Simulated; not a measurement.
**GaH₅O₄Si: a spread of methods and bases**

How do the results and run time of GaH₅O₄Si respond when the settings are drawn wide?

Program: an electronic-structure code, Gaussian basis. Level of theory: the settings change from run to run. These are calculated values, not measurements.

### Step 1. The relaxed structure

The structure was relaxed beforehand with PBE0-D4 in a triple-zeta def2 set.

SMILES `O[Si](O)(O)[O][GaH2]`, 11 atoms, charge 0, spin multiplicity 1.

Atoms are counted from 1 here; the program's logs count them from 0.

Bond lengths: O1–Si2 1.697 Å, O1–H7 0.960 Å, Si2–O3 1.629 Å, Si2–O4 1.626 Å, Si2–O5 1.596 Å, O3–H8 0.959 Å, O4–H9 0.958 Å, O5–Ga6 1.875 Å, Ga6–H10 1.561 Å, Ga6–H11 1.562 Å. Angles: Si2–O1–H7 119.6°, O1–Si2–O3 113.4°, O1–Si2–O4 104.6°, O1–Si2–O5 96.6°, O3–Si2–O4 106.2°, O3–Si2–O5 115.1°, O4–Si2–O5 120.2°, Si2–O3–H8 116.0°, Si2–O4–H9 117.0°, Si2–O5–Ga6 102.2°, O5–Ga6–H10 113.4°, O5–Ga6–H11 114.8°, H10–Ga6–H11 128.8°.

Geometry (Å):

```mol
GaH5O4Si
  3D, bonds by distance, orders not assigned

 11 10  0  0  0  0  0  0  0  0999 V2000
    0.0643   -0.8744   -0.8231 O   0  0
   -0.1494   -0.1747    0.7081 Si  0  0
    0.7797   -0.8495    1.8629 O   0  0
   -1.6886   -0.5202    1.1042 O   0  0
    0.2592    1.3101    0.2909 O   0  0
    0.4307    1.1658   -1.5711 Ga  0  0
   -0.5391   -1.5585   -1.1206 H   0  0
    1.6653   -0.4930    1.9513 H   0  0
   -1.8745   -0.6731    2.0314 H   0  0
    1.9134    1.1516   -2.0579 H   0  0
   -0.8611    1.5160   -2.3761 H   0  0
  1  2  8  0
  2  3  8  0
  2  4  8  0
  2  5  8  0
  5  6  8  0
  1  7  8  0
  3  8  8  0
  4  9  8  0
  6 10  8  0
  6 11  8  0
M  END
```

### Step 2. B2PLYP/aug-cc-pVTZ

in.yaml reads:

```yaml
crystal:
  periodic: [false, false, false]
  atoms:
    - {symbol: O, position_ang: [0.064309, -0.874367, -0.823072]}
    - {symbol: Si, position_ang: [-0.149418, -0.174726, 0.708079]}
    - {symbol: O, position_ang: [0.779746, -0.849549, 1.862915]}
    - {symbol: O, position_ang: [-1.688618, -0.520200, 1.104176]}
    - {symbol: O, position_ang: [0.259201, 1.310098, 0.290927]}
    - {symbol: Ga, position_ang: [0.430674, 1.165799, -1.571123]}
    - {symbol: H, position_ang: [-0.539057, -1.558541, -1.120611]}
    - {symbol: H, position_ang: [1.665309, -0.493050, 1.951292]}
    - {symbol: H, position_ang: [-1.874470, -0.673051, 2.031389]}
    - {symbol: H, position_ang: [1.913434, 1.151630, -2.057877]}
    - {symbol: H, position_ang: [-0.861130, 1.515957, -2.376095]}
basis:
  gaussian: {orbitals: aug-cc-pVTZ}
hamiltonian: {xc: {name: B2PLYP}}
```

Run with:

```
> dft run in.yaml --threads 2 --pin off --events-out ev --progress --plain --max-ram 32768MiB --backend cuda --devices 0, --max-vram 18GiB
```

The log of the run:

```text
Functional definition: B2PLYP
  name "B2PLYP"
  cite "Grimme, J. Chem. Phys. 124, 034108 (2006) doi:10.1063/1.2148954"
  cite "Becke, Phys. Rev. A 38, 3098 (1988) doi:10.1103/PhysRevA.38.3098"
  cite "Lee, Yang & Parr, Phys. Rev. B 37, 785 (1988) doi:10.1103/PhysRevB.37.785"
  parameter a = 0.53
  parameter c = 0.27
  exchange = (1 - a)*b88_x + a*exact_x
  correlation = (1 - c)*lyp_c + c*(mp2_os + mp2_ss)
2400 factors; integrals over basis functions are off by at most 9.5e-4 eV
mean field evaluation 1: about -68494.7434 eV, gradient 8.8e1 eV
mean field evaluation 2: about -68494.8895 eV, gradient 8.8e1 eV
mean field evaluation 4: about -68506.6087 eV, gradient 7.9e0 eV
mean field evaluation 8: about -68506.7246 eV, gradient 3.0e-1 eV
mean field evaluation 16: about -68506.7249 eV, gradient 5.4e-5 eV
mean field -68506.72486812 eV, -2517.5757033775 hartree, gradient 2.2e-6 eV, S^2 0.000000; 0 other end points of the search recorded, 0 dependent functions left out
18 core orbitals not correlated: weight in the atoms' cores, before any rotation towards them, 1.000 or more for the frozen orbitals, at most 0.000 for the correlated occupied ones
reference -68506.72507710 eV, -2517.5757110575 hartree; 23, 23 occupied and 367, 367 virtual orbitals, 2400 factors
second order -42.00083376 eV of doubles, -0.00000000 eV of singles
Total energy: -68518.06530222 eV, -2517.9924566438 hartree
```

It took 6 s on 1 × H100 (card shared with other runs) with 2 threads of AMD EPYC 7R13, shared host; peak host memory 2.2 GiB.

### Step 3. PBE0/pcseg-2

Options: unrestricted orbitals.

Edit in.yaml of step 2 so:

```diff
@@ -15,3 +15,4 @@
 basis:
-  gaussian: {orbitals: aug-cc-pVTZ}
-hamiltonian: {xc: {name: B2PLYP}}
+  gaussian: {orbitals: pcseg-2}
+magnetization: {spin_polarized: true, initial_magnetization: 0}
+hamiltonian: {xc: {name: PBE0}}
```

Run with:

```
> dft run in.yaml --threads 2 --pin off --events-out ev --progress --plain --max-ram 32768MiB --backend cpu
```

The log of the run:

```text
Functional definition: PBE0
  name "PBE0"
  cite "Adamo & Barone, J. Chem. Phys. 110, 6158 (1999) doi:10.1063/1.478522"
  cite "Perdew, Burke & Ernzerhof, Phys. Rev. Lett. 77, 3865 (1996) doi:10.1103/PhysRevLett.77.3865"
  parent pbe
  parameter a = 0.25
  parameter kappa = 0.804
  parameter beta = 0.06672455060314922
  exchange = (1 - a)*pbe_x(kappa = kappa, mu = beta*pi^2/3) + a*exact_x
  correlation = pbe_c(beta = beta)
1575 factors; their error is unknown
mean field evaluation 1: about -68502.5653 eV, gradient 7.0e1 eV
mean field evaluation 2: about -68480.3939 eV, gradient 1.0e2 eV
mean field evaluation 4: about -68517.3376 eV, gradient 6.9e0 eV
mean field evaluation 8: about -68517.4860 eV, gradient 7.6e-2 eV
mean field evaluation 16: about -68517.8530 eV, gradient 8.8e-5 eV
mean field -68517.85297159 eV, -2517.9846536373 hartree, gradient 4.5e-5 eV, S^2 0.000000; 0 other end points of the search recorded, 0 dependent functions left out
reference -68517.85301271 eV, -2517.9846551483 hartree; 41, 41 occupied and 226, 226 virtual orbitals, 1575 factors
Total energy: -68517.85301271 eV, -2517.9846551483 hartree
```

Run time: 16 s. Hardware: 2 threads of AMD EPYC 7R13, shared host; peak memory 1.2 GiB.

⟨S²⟩ 0.000.

### Step 4. r2SCANh/6-31G*

Set apart from the defaults: D3(BJ) dispersion.

Edit in.yaml of step 3 so:

```diff
@@ -15,4 +15,4 @@
 basis:
-  gaussian: {orbitals: pcseg-2}
-magnetization: {spin_polarized: true, initial_magnetization: 0}
-hamiltonian: {xc: {name: PBE0}}
+  gaussian: {orbitals: "6-31G*"}
+hamiltonian: {xc: {name: r2SCANh}, dispersion: d3bj}
+output: {forces: true}
```

Launched as before.

The log of the run, shortened:

```text
Warning: the engine holds no damping parameters fitted to this dispersion correction and functional, so the run takes those fitted to r2scanh beside the three-body term, which d3bj leaves out (hamiltonian.dispersion, under Limitations)
Functional definition: r2SCANh
  name "r2SCANh"
  cite "Bursch, Neugebauer, Ehlert & Grimme, J. Chem. Phys. 156, 134105 (2022) doi:10.1063/5.0086040"
  cite "Furness, Kaplan, Ning, Perdew & Sun, J. Phys. Chem. Lett. 11, 8208 (2020) doi:10.1021/acs.jpclett.0c02405"
  cite "Furness, Kaplan, Ning, Perdew & Sun, J. Phys. Chem. Lett. 11, 9248 (2020) doi:10.1021/acs.jpclett.0c03077"
  parent r2scan
[...]
1136 factors; integrals over basis functions are off by at most 7.4e-4 eV
[...]
mean field -68516.83503413 eV, -2517.9472451254 hartree, gradient 7.1e-5 eV, S^2 0.000000; 0 other end points of the search recorded, 0 dependent functions left out
[...]
reference -68516.83504944 eV, -2517.9472456880 hartree; 41, 41 occupied and 83, 83 virtual orbitals, 1136 factors
[...]
Atom 0 at     0.064309    -0.874367    -0.823072 Å, force     0.283005     0.103485    -0.271404 eV/Å
Atom 1 at    -0.149418    -0.174726     0.708079 Å, force    -0.067141    -0.062360     0.111106 eV/Å
Atom 2 at     0.779746    -0.849549     1.862915 Å, force    -0.018974    -0.289578     0.302996 eV/Å
Atom 3 at    -1.688618    -0.520200     1.104176 Å, force    -0.314282    -0.078022    -0.213263 eV/Å
Atom 4 at     0.259201     1.310098     0.290927 Å, force     0.147327     0.484633    -0.027210 eV/Å
Atom 5 at     0.430674     1.165799    -1.571123 Å, force    -0.010167    -0.085801    -0.091714 eV/Å
Atom 6 at    -0.539057    -1.558541    -1.120611 Å, force    -0.237754    -0.194241    -0.084840 eV/Å
Atom 7 at     1.665309    -0.493050     1.951292 Å, force     0.232241     0.132365    -0.006102 eV/Å
Atom 8 at    -1.874470    -0.673051     2.031389 Å, force    -0.012342    -0.021072     0.252464 eV/Å
Atom 9 at     1.913434     1.151630    -2.057877 Å, force    -0.034811     0.011923     0.010799 eV/Å
Atom 10 at    -0.861130     1.515957    -2.376095 Å, force     0.032898    -0.001330     0.017167 eV/Å
Dipole moment:     0.001683    -0.414210     0.118239 e Å
```

It took 6.5 s on 2 threads of AMD EPYC 7R13, shared host.

Largest force 0.507 eV/Å, dipole 2.07 D.

### Step 5. PBE0-DH/cc-pVTZ-DK

Set apart from the defaults: charge -1, multiplicity 2, atoms shaken by 0.03 Å, high accuracy.

in.yaml reads:

```yaml
crystal:
  periodic: [false, false, false]
  atoms:
    - {symbol: O, position_ang: [0.038962, -0.864082, -0.813586]}
    - {symbol: Si, position_ang: [-0.148813, -0.183929, 0.737107]}
    - {symbol: O, position_ang: [0.756977, -0.855911, 1.803373]}
    - {symbol: O, position_ang: [-1.695889, -0.540073, 1.138248]}
    - {symbol: O, position_ang: [0.261535, 1.309729, 0.318970]}
    - {symbol: Ga, position_ang: [0.439231, 1.168821, -1.571979]}
    - {symbol: H, position_ang: [-0.496257, -1.591233, -1.096305]}
    - {symbol: H, position_ang: [1.659060, -0.459204, 1.956112]}
    - {symbol: H, position_ang: [-1.888806, -0.659084, 2.016698]}
    - {symbol: H, position_ang: [1.873863, 1.165985, -2.046428]}
    - {symbol: H, position_ang: [-0.849353, 1.544608, -2.345221]}
basis:
  gaussian: {orbitals: cc-pVTZ-DK}
total_charge: -1
magnetization: {spin_polarized: true, initial_magnetization: 1}
hamiltonian: {xc: {name: PBE0-DH}}
accuracy: high
output: {forces: true}
```

Launched as before.

The log of the run, shortened:

```text
Functional definition: PBE0-DH
  name "PBE0-DH"
  cite "Brémond & Adamo, J. Chem. Phys. 135, 024106 (2011) doi:10.1063/1.3604569"
  cite "Perdew, Burke & Ernzerhof, Phys. Rev. Lett. 77, 3865 (1996) doi:10.1103/PhysRevLett.77.3865"
[...]
4700 factors; integrals over basis functions are off by at most 2.3e-8 eV
[...]
mean field -69044.80001405 eV, -2537.3496002700 hartree, gradient 5.0e-8 eV, S^2 0.754019; 4 other end points of the search recorded, 0 dependent functions left out
18 core orbitals not correlated: weight in the atoms' cores, before any rotation towards them, 1.000 or more for the frozen orbitals, at most 0.000 for the correlated occupied ones
reference -69044.80001652 eV, -2537.3496003609 hartree; 24, 23 occupied and 225, 226 virtual orbitals, 4700 factors
second order -42.11581487 eV of doubles, -0.00000000 eV of singles
[...]
Atom 1 at    -0.148813    -0.183929     0.737107 Å, force    -1.553211     1.598417    -4.209952 eV/Å
Atom 2 at     0.756977    -0.855911     1.803373 Å, force     3.912123    -0.763494     3.305602 eV/Å
Atom 3 at    -1.695889    -0.540073     1.138248 Å, force     0.292311     0.424637    -2.467595 eV/Å
Atom 4 at     0.261535     1.309729     0.318970 Å, force    -0.261139    -0.612391     0.765570 eV/Å
Atom 5 at     0.439231     1.168821    -1.571979 Å, force    -0.407526     0.841737    -0.646007 eV/Å
Atom 6 at    -0.496257    -1.591233    -1.096305 Å, force    -0.590920    -0.679523    -0.383552 eV/Å
Atom 7 at     1.659060    -0.459204     1.956112 Å, force    -1.905329    -0.753056    -0.481385 eV/Å
Atom 8 at    -1.888806    -0.659084     2.016698 Å, force    -0.550296    -0.343367     2.839125 eV/Å
Atom 9 at     1.873863     1.165985    -2.046428 Å, force     0.663392    -0.004265    -0.147568 eV/Å
Atom 10 at    -0.849353     1.544608    -2.345221 Å, force    -0.084054     0.055745    -0.020559 eV/Å
Dipole moment:    -0.089761    -0.728213     1.216915 e Å
```

Wall time 5.9 min (2 threads of AMD EPYC 7R13, shared host); peak memory 3.2 GiB.

Largest force 5.178 eV/Å, ⟨S²⟩ 0.754.

### Step 6. revPBE0/x2c-TZVPPall

This run has density fitting with def2-universal-jkfit, high accuracy.

in.yaml reads:

```yaml
crystal:
  periodic: [false, false, false]
  atoms:
    - {symbol: O, position_ang: [0.064309, -0.874367, -0.823072]}
    - {symbol: Si, position_ang: [-0.149418, -0.174726, 0.708079]}
    - {symbol: O, position_ang: [0.779746, -0.849549, 1.862915]}
    - {symbol: O, position_ang: [-1.688618, -0.520200, 1.104176]}
    - {symbol: O, position_ang: [0.259201, 1.310098, 0.290927]}
    - {symbol: Ga, position_ang: [0.430674, 1.165799, -1.571123]}
    - {symbol: H, position_ang: [-0.539057, -1.558541, -1.120611]}
    - {symbol: H, position_ang: [1.665309, -0.493050, 1.951292]}
    - {symbol: H, position_ang: [-1.874470, -0.673051, 2.031389]}
    - {symbol: H, position_ang: [1.913434, 1.151630, -2.057877]}
    - {symbol: H, position_ang: [-0.861130, 1.515957, -2.376095]}
basis:
  gaussian: {orbitals: x2c-TZVPPall, fitting: {mean_field: def2-universal-jkfit}}
hamiltonian: {xc: {name: revPBE0}}
accuracy: high
```

Run with:

```
> dft run in.yaml --threads 2 --pin off --events-out ev --progress --plain --max-ram 32768MiB --backend cuda --devices 0, --max-vram 18GiB
```

The log of the run, shortened:

```text
Functional definition: revPBE0
  name "revPBE0"
  cite "Zhang & Yang, Phys. Rev. Lett. 80, 890 (1998) doi:10.1103/PhysRevLett.80.890"
  cite "Adamo & Barone, J. Chem. Phys. 110, 6158 (1999) doi:10.1063/1.478522"
  cite "Perdew, Burke & Ernzerhof, Phys. Rev. Lett. 77, 3865 (1996) doi:10.1103/PhysRevLett.77.3865"
[...]
792 factors; integrals over basis functions are off by at most 1.1e0 eV
[...]
mean field -69065.83367616 eV, -2538.1225730952 hartree, gradient 8.2e-8 eV, S^2 0.000000; 0 other end points of the search recorded, 0 dependent functions left out
reference -69065.83368026 eV, -2538.1225732459 hartree; 41, 41 occupied and 243, 243 virtual orbitals, 792 factors
Total energy: -69065.83368026 eV, -2538.1225732459 hartree
Relativity: scalar
```

It took 7 s on 1 × H100 (card shared with other runs) with 2 threads of AMD EPYC 7R13, shared host; peak host memory 0.83 GiB.

(Part 1 of 2 ends here.)
